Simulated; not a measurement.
**WSe2: a line through an energy map**

Aim: follow the energy of WSe₂ (P-6m2, No. 187; 3 atoms in the cell) along one coordinate, strain +e along z and -e/2 along x and y, with the other held at strain +e along x and -e along y = 7.5 %.

Program: an electronic-structure code. Level of theory: DFT LDA+D3(BJ), scalar-relativistic, plane waves, PAW. These are calculated values, not measurements.

1 further run of the same task is left out (set aside as unsound or not needed).

### 1 The starting structure

The structure is hexagonal, space group P-6m2 (No. 187). The conventional cell has a = 3.207 Å, b = 3.207 Å, c = 6.746 Å, α = 90.00°, β = 90.00°, γ = 120.00°. Around W (site symmetry -6m2) lie 6 Se at 2.50 Å. Se (site symmetry 3m) has 3 W at 2.50 Å as nearest neighbours.

Structure file:

```cif
data_structure
_symmetry_space_group_name_H-M 'P 1'
_symmetry_Int_Tables_number 1
_cell_length_a 3.2070
_cell_length_b 3.2070
_cell_length_c 6.7464
_cell_angle_alpha 90.000
_cell_angle_beta 90.000
_cell_angle_gamma 120.000
_cell_volume 60.09
loop_
_atom_site_label
_atom_site_type_symbol
_atom_site_fract_x
_atom_site_fract_y
_atom_site_fract_z
_atom_site_occupancy
W1 W 0.00000 0.00000 0.00000 1
Se1 Se 0.33333 0.66667 0.24802 1
Se2 Se 0.33333 0.66667 0.75198 1
```

It goes back to an entry of the Materials Project, which need not be the stable form.

It is the result of an earlier relaxation at this level (volume 20.03 Å³/atom; gap on the mesh: 1.06 eV).

### 2 Plan of the line

The energy is mapped over two homogeneous strains (x along [1 0 0], y along [1 2 0], z along [0 0 1] of the conventional cell).

First coordinate, strain +e along x and -e along y: 5 values from −15.0 %. Second coordinate, strain +e along z and -e/2 along x and y: 5 values from −7.0 %.

Nothing else is relaxed (fractional coordinates fixed). Energies count from the relaxed crystal. Points are written as (first, second).

### 3 The run at (7.5 %, −7.0 %)

input.yaml reads:

```yaml
crystal:
  lattice:
    - [3.5598174569, 0.0, 0.0]
    - [-1.7799087285, 2.6662852762, 0.0]
    - [0.0, 0.0, 6.2741743996]
  atoms:
    - { symbol: W, position: [0.0, 0.0, 0.0] }
    - { symbol: Se, position: [0.3333333333, 0.6666666667, 0.2480187231] }
    - { symbol: Se, position: [0.3333333333, 0.6666666667, 0.7519812769] }
basis:
  ecutwfc: 420
kpoints:
  mp_grid: { grid: [12, 12, 4] }
hamiltonian:
  xc: lda
  pseudopotentials: { kind: paw, paw: { folder: soft_1 } }
  dispersion: d3bj
scf:
  occupations: { method: gaussian, width: 0.05 }
output:
  forces: true
  stress: true
  eigenvalues: true
```

Launch:

```bash
dft run input.yaml --threads 1 --pin off --max-ram 2048MiB --backend cpu --events-out ev --progress --plain --runs-dir out
```

The log of the run (excerpt; [...] marks lines left out):

```text
Warning: <dir> the record states the generating functional pbe (its physics header spells it `PBE`), which answers neither for hamiltonian.xc's functional nor for the lda family's — results may be inconsistent (PPs are generated against a specific XC)
[...]
Warning: the engine holds no damping parameters fitted to this dispersion correction and functional, so the run takes those fitted to pbe (hamiltonian.dispersion, under Limitations)
Warning: RAYON_NUM_THREADS=1 ignored (pool sized by the plan → 1); use --threads N
[...]
Pseudopotentials: kind: paw
Pseudopotential: W, paw, valence charge 14, recommended cutoff 420 eV (normal), <dir>
Pseudopotential: Se, paw, valence charge 16, recommended cutoff 420 eV (normal), <dir>
Functional definition: SPW92
[...]
Crystal: 3 atoms, lattice volume = 59.551 Å³
Basis set: ecut = 420 eV, 1149 PW (Γ)
Bands: 28, of which v1, the nominal top of the filled ones, is band 23 counted from 1 (22 counted from 0)
Symmetry: 4 space group operations
Space group: Amm2 (ITA 38), of the structure as read, at distance tolerance 3.9e-5 Å
k-points: 129 of 576 (time reversal used)
[...]
SCF iter   1: F=—  HF=-20900.444059 eV  |F-HF|=—  |Δ(HF+E_count)|=         —  Δρ=3.94e-2  dr2=2.96e0  ethr=3.10e-3  ⟨swp⟩=6.1  Hψ=14609  notcnv=0
[...]
SCF iter   9: F=-20899.773958 eV  HF=-20899.773958 eV  |F-HF|=5.60e-10  |Δ(HF+E_count)|=   1.27e-7  Δρ=5.58e-6  dr2=1.15e-8  ethr=2.17e-10  ⟨swp⟩=10.0  Hψ=14971  notcnv=0
[...]
SCF converged after 9 iterations
Free energy (F): -20899.773958 eV
[...]
E sigma→0 (E₀):  -20899.773958 eV
Entropy (-TS):   -0.000000 eV (-0.000 meV/atom)
Fermi energy:    13.326991 eV
[...]
--- Forces (eV/Å), atoms counted from 1 ---
  atom   1  W      0.00000000    -2.05506253     0.00000000
  atom   2  Se    -0.00000000     1.02754051     1.28079589
  atom   3  Se    -0.00000000     1.02754051    -1.28079589
[...]
--- Stress (GPa, compression-positive) ---
      -10.286564      -0.000000       0.000000
       -0.000000      10.747721      -0.000000
        0.000000      -0.000000      16.674230
  P = ⅓ Tr σ = 5.7118 GPa (57.118 kbar)
--- Band table (eV; the first three rows and the last of 129) ---
[...]
```

Wall time 35 s (1 thread of Arm Neoverse N1, shared host); peak memory 0.41 GiB.

That is 183 meV/atom from the zero.

### 4 The run at (7.5 %, −3.5 %)

input.yaml, as its differences from that of step 3:

```diff
@@ -2,5 +2,5 @@
   lattice:
-    - [3.5598174569, 0.0, 0.0]
-    - [-1.7799087285, 2.6662852762, 0.0]
-    - [0.0, 0.0, 6.2741743996]
+    - [3.5036942088, 0.0, 0.0]
+    - [-1.7518471044, 2.6176811175, 0.0]
+    - [0.0, 0.0, 6.5102992426]
   atoms:
```

Launch:

```bash
dft run input.yaml --threads 1 --pin off --max-ram 2048MiB --backend cpu --events-out ev --progress --plain --runs-dir out
```

The log of the run (excerpt; [...] marks lines left out):

```text
Warning: <dir> the record states the generating functional pbe (its physics header spells it `PBE`), which answers neither for hamiltonian.xc's functional nor for the lda family's — results may be inconsistent (PPs are generated against a specific XC)
[...]
Warning: the engine holds no damping parameters fitted to this dispersion correction and functional, so the run takes those fitted to pbe (hamiltonian.dispersion, under Limitations)
Warning: RAYON_NUM_THREADS=1 ignored (pool sized by the plan → 1); use --threads N
[...]
[... 4 set-up lines as earlier in the session ...]
[...]
Crystal: 3 atoms, lattice volume = 59.710 Å³
Basis set: ecut = 420 eV, 1161 PW (Γ)
Bands: 28, of which v1, the nominal top of the filled ones, is band 23 counted from 1 (22 counted from 0)
[... 2 set-up lines as earlier in the session ...]
k-points: 129 of 576 (time reversal used)
[...]
SCF iter   1: F=—  HF=-20900.693620 eV  |F-HF|=—  |Δ(HF+E_count)|=         —  Δρ=4.04e-2  dr2=3.73e0  ethr=3.10e-3  ⟨swp⟩=6.1  Hψ=14629  notcnv=0
[...]
SCF iter   9: F=-20899.922494 eV  HF=-20899.922494 eV  |F-HF|=1.24e-10  |Δ(HF+E_count)|=   1.43e-7  Δρ=5.87e-6  dr2=1.30e-8  ethr=2.17e-10  ⟨swp⟩=5.4  Hψ=13349  notcnv=0
the search or the solves at the SCF's close seem to have found levels that the self-consistency loop had missed (the run counts 1). By its estimate they hold under 1e-12 electrons; where the run keeps them, the occupations were computed again with them
[...]
SCF converged after 9 iterations
Free energy (F): -20899.922494 eV
[...]
E sigma→0 (E₀):  -20899.922494 eV
Fermi energy:    13.161831 eV
[...]
--- Forces (eV/Å), atoms counted from 1 ---
  atom   1  W      0.00000000    -1.82662246    -0.00000000
  atom   2  Se    -0.00000000     0.91331906     0.67653594
  atom   3  Se    -0.00000000     0.91331906    -0.67653594
[...]
--- Stress (GPa, compression-positive) ---
       -9.876767       0.000000      -0.000000
        0.000000      13.390905      -0.000000
       -0.000000      -0.000000       8.299971
  P = ⅓ Tr σ = 3.9380 GPa (39.380 kbar)
--- Band table (eV; the first three rows and the last of 129) ---
[...]
```

Wall time 43 s (1 thread of Arm Neoverse N1, shared host); peak memory 0.41 GiB.

Energy on the map's scale: 133 meV/atom.

### 5 The run at (7.5 %, 0.0 %)

input.yaml, as its differences from that of step 4:

```diff
@@ -2,5 +2,5 @@
   lattice:
-    - [3.5036942088, 0.0, 0.0]
-    - [-1.7518471044, 2.6176811175, 0.0]
-    - [0.0, 0.0, 6.5102992426]
+    - [3.4475709606, 0.0, 0.0]
+    - [-1.7237854803, 2.5690769588, 0.0]
+    - [0.0, 0.0, 6.7464240856]
   atoms:
```

Launch:

```bash
dft run input.yaml --threads 1 --pin off --max-ram 2048MiB --backend cpu --events-out ev --progress --plain --runs-dir out
```

The log of the run (excerpt; [...] marks lines left out):

```text
Warning: <dir> the record states the generating functional pbe (its physics header spells it `PBE`), which answers neither for hamiltonian.xc's functional nor for the lda family's — results may be inconsistent (PPs are generated against a specific XC)
[...]
Warning: the engine holds no damping parameters fitted to this dispersion correction and functional, so the run takes those fitted to pbe (hamiltonian.dispersion, under Limitations)
Warning: RAYON_NUM_THREADS=1 ignored (pool sized by the plan → 1); use --threads N
[...]
[... 4 set-up lines as earlier in the session ...]
[...]
Crystal: 3 atoms, lattice volume = 59.754 Å³
Basis set: ecut = 420 eV, 1179 PW (Γ)
Bands: 28, of which v1, the nominal top of the filled ones, is band 23 counted from 1 (22 counted from 0)
[... 2 set-up lines as earlier in the session ...]
k-points: 129 of 576 (time reversal used)
[...]
SCF iter   1: F=—  HF=-20900.829308 eV  |F-HF|=—  |Δ(HF+E_count)|=         —  Δρ=4.19e-2  dr2=4.79e0  ethr=3.10e-3  ⟨swp⟩=6.1  Hψ=14776  notcnv=0
[...]
SCF iter   9: F=-20899.934482 eV  HF=-20899.934482 eV  |F-HF|=1.83e-9  |Δ(HF+E_count)|=   1.55e-7  Δρ=6.18e-6  dr2=1.60e-8  ethr=2.17e-10  ⟨swp⟩=5.9  Hψ=14361  notcnv=0
[...]
SCF converged after 9 iterations
Free energy (F): -20899.934482 eV
[...]
E sigma→0 (E₀):  -20899.934482 eV
Fermi energy:    12.883633 eV
[...]
--- Forces (eV/Å), atoms counted from 1 ---
  atom   1  W      0.00000000    -1.58838035     0.00000000
  atom   2  Se     0.00000000     0.79419760     0.09018275
  atom   3  Se     0.00000000     0.79419760    -0.09018275
[...]
--- Stress (GPa, compression-positive) ---
       -9.047793       0.000000       0.000000
        0.000000      16.666707       0.000000
        0.000000       0.000000       0.733410
  P = ⅓ Tr σ = 2.7841 GPa (27.841 kbar)
--- Band table (eV; the first three rows and the last of 129) ---
[...]
```

Wall time 35 s (1 thread of Arm Neoverse N1, shared host); peak memory 0.41 GiB.

Energy on the map's scale: 129 meV/atom.

### 6 A run with other settings

input.yaml, as its differences from that of step 5:

```diff
@@ -18,6 +18,7 @@
 scf:
-  occupations: { method: gaussian, width: 0.05 }
+  occupations: { method: gaussian, width: 2.0 }
+  max_iter: 100
 output:
   forces: true
+  eigenvalues: true
   stress: true
-  eigenvalues: true
```

Launch:

```bash
dft run input.yaml --threads 1 --pin off --max-ram 2048MiB --backend cpu --events-out ev --progress --plain --runs-dir out
```

The log of the run (excerpt; [...] marks lines left out):

```text
Warning: <dir> the record states the generating functional pbe (its physics header spells it `PBE`), which answers neither for hamiltonian.xc's functional nor for the lda family's — results may be inconsistent (PPs are generated against a specific XC)
[...]
Warning: the engine holds no damping parameters fitted to this dispersion correction and functional, so the run takes those fitted to pbe (hamiltonian.dispersion, under Limitations)
Warning: RAYON_NUM_THREADS=1 ignored (pool sized by the plan → 1); use --threads N
band count auto-derived: 35 (N_el = 46.0; filled up to band 23; 28 by the electrons, moments and atoms)
[...]
[... 4 set-up lines as earlier in the session ...]
[...]
Crystal: 3 atoms, lattice volume = 59.754 Å³
Basis set: ecut = 420 eV, 1179 PW (Γ)
Bands: 35, of which v1, the nominal top of the filled ones, is band 23 counted from 1 (22 counted from 0)
[... 2 set-up lines as earlier in the session ...]
k-points: 129 of 576 (time reversal used)
[...]
SCF iter   1: F=—  HF=-20901.720832 eV  |F-HF|=—  |Δ(HF+E_count)|=         —  Δρ=4.28e-2  dr2=5.48e0  ethr=3.10e-3  ⟨swp⟩=5.4  Hψ=17919  notcnv=0
[...]
SCF iter   8: F=-20900.819772 eV  HF=-20900.819772 eV  |F-HF|=2.67e-9  |Δ(HF+E_count)|=   1.32e-8  Δρ=3.55e-6  dr2=8.01e-9  ethr=2.17e-10  ⟨swp⟩=6.5  Hψ=18903  notcnv=0
[...]
SCF converged after 8 iterations
Free energy (F): -20900.819772 eV
[...]
E sigma→0 (E₀):  -20899.477888 eV
Entropy (-TS):   -2.683768 eV (-894.589 meV/atom)
Fermi energy:    12.972880 eV
[...]
--- Forces (eV/Å), atoms counted from 1 ---
  atom   1  W      0.00000000    -1.63692123     0.00000000
  atom   2  Se     0.00000000     0.81846380     1.00063170
  atom   3  Se    -0.00000000     0.81846380    -1.00063170
[...]
--- Stress (GPa, compression-positive) ---
       -2.114753       0.000000       0.000000
        0.000000      16.131841       0.000000
        0.000000       0.000000       6.971261
  P = ⅓ Tr σ = 6.9961 GPa (69.961 kbar)
--- Band table (eV; the first three rows and the last of 129) ---
[...]
```

It took 41 s on 1 thread of Arm Neoverse N1, shared host; peak memory 0.44 GiB.

### 7 Checking the result

The program finished normally, with warnings (dispersion damping borrowed, pseudo functional mismatch). Its log warns: «<dir> the record states the generating functional pbe (its physics header spells it `PBE`) ...»

In the input, scf.occupations.width is 2.0. A smearing of this width stands for electrons at many thousands of kelvin; it empties bonding states and fills antibonding ones.

To undo it: set scf.occupations.width to 0.05.

| run | ending | energy change | pressure (GPa) | gap (eV) | force (eV/Å) | cycles | time |
| --- | --- | --- | --- | --- | --- | --- | --- |
| step 5 | converged | 0 | 2.8 | 0.98 | 1.59 | 9 | 35 s |
| altered | converged | +152.2 meV/atom (σ→0) | 7.0 | 0.99 | 1.64 | 8 | 41 s |

Changing the smearing moves the energy by +152.2 meV/atom (σ→0 values), and the pressure goes from 2.8 to 7.0 GPa and the largest force goes from 1.59 to 1.64 eV/Å. Cost: 8 SCF cycles against 9.

(Continued in part 2 of 2.)
